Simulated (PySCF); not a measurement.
# H2Se (hydrogen selenide): revPBE/def2-TZVPPD

What is the vertical ionisation energy of H2Se (hydrogen selenide) at revPBE/def2-TZVPPD? 

The results are computed with PySCF 2.14.0.

1 further run of the same task is left out (set aside as unsound or not needed).

**What was measured.**

From NIST CCCBDB, for the gas: dipole moment 0.63 D.

The runs below are set against these values where they give the same quantity.

## Step 1: Starting point

The species is H2Se (3 atoms), meant as a singlet with charge 0. SMILES: `[SeH2]`. The coordinates come from a PBE0-D4/def2-TZVP relaxation.

Bond lengths: Se1–H2 1.467 Å, Se1–H3 1.467 Å. Angles: H2–Se1–H3 91.2°.

## Step 2: A single-point energy at revPBE/def2-TZVPPD

Contents of job.py:

```python
from pyscf import gto, dft

system = gto.Mole()
system.atom = '''
Se     1.059494    -0.519108     0.529482
H      0.085850     2.063354     0.271894
H     -1.145344    -1.544265    -0.801357
'''
system.unit = 'bohr'
system.verbose = 3
system.max_memory = 1860
system.basis = 'def2-tzvppd'
system.build()

calc0 = dft.RKS(system)
calc0.xc = 'revpbe'
calc0.conv_tol = 1e-10
calc0.grids.level = 5
calc0.kernel()
if not calc0.converged:
    calc0 = calc0.newton().run(calc0.mo_coeff, calc0.mo_occ)

energy = calc0.e_tot
print('Final energy', energy)
```

On the command line:

```bash
$ OMP_NUM_THREADS=1 python job.py
```

Log:

```text
converged SCF energy = -2402.55361093646
Final energy -2402.553610936458
```

It took 6 s on 1 thread of Arm Neoverse V1, shared host; peak memory 0.42 GiB.

## Step 3: The doublet cation

Contents of run.py:

```python
from pyscf import gto, dft

mol = gto.Mole()
mol.atom = '''
Se     1.059494    -0.519108     0.529482
H      0.085850     2.063354     0.271894
H     -1.145344    -1.544265    -0.801357
'''
mol.charge = 1
mol.unit = 'bohr'
mol.max_memory = 1860
mol.basis = 'def2-tzvppd'
mol.spin = 1
mol.verbose = 3
mol.build()

mf = dft.UKS(mol, xc='revpbe')
mf.grids.level = 5
mf.conv_tol = 1e-10
mf.kernel()
if not mf.converged:
    mf = mf.newton().run(mf.mo_coeff, mf.mo_occ)

etot = mf.e_tot
print('E = %.10f Eh' % etot)
```

On the command line:

```bash
$ OMP_NUM_THREADS=1 python run.py
```

Log:

```text
WARN: HOMO -0.257195557713762 >= LUMO -0.257195557713763

converged SCF energy = -2402.19625198871  <S^2> = 0.75382932  2S+1 = 2.0038257
E = -2402.1962519887 Eh
```

It took 11 s on 1 thread of Arm Neoverse V1, shared host; peak memory 0.43 GiB.

## Step 4: Outcome

At revPBE/def2-TZVPPD:

```
                                          quantity           value
                        singlet H2Se: total energy  -2402.55361 Eh
                       singlet H2Se: dipole moment          0.65 D
                         singlet H2Se: HOMO energy        -5.94 eV
                         singlet H2Se: LUMO energy        -0.89 eV
                       singlet H2Se: HOMO–LUMO gap         5.04 eV
                      doublet cation: total energy  -2402.19625 Eh
doublet cation: HOMO energy (highest over α and β)       -15.51 eV
 doublet cation: LUMO energy (lowest over α and β)       -13.49 eV
                              doublet cation: ⟨S²⟩           0.754
vertical ionisation energy (to the doublet cation)        9.724 eV
```

The vertical ionisation energy comes to 9.72 eV (224 kcal/mol). The negative HOMO energy of the first species, 5.94 eV, lies 3.79 eV below that difference. Mulliken charges (singlet H2Se) run from -0.18 on Se1 to +0.09 on H2; in a basis this large or diffuse they mean little. At revPBE/def2-TZVPPD: Experiment gives 0.63 D for the dipole moment (NIST CCCBDB), so the computed value is 0.02 D (4 %) too high.
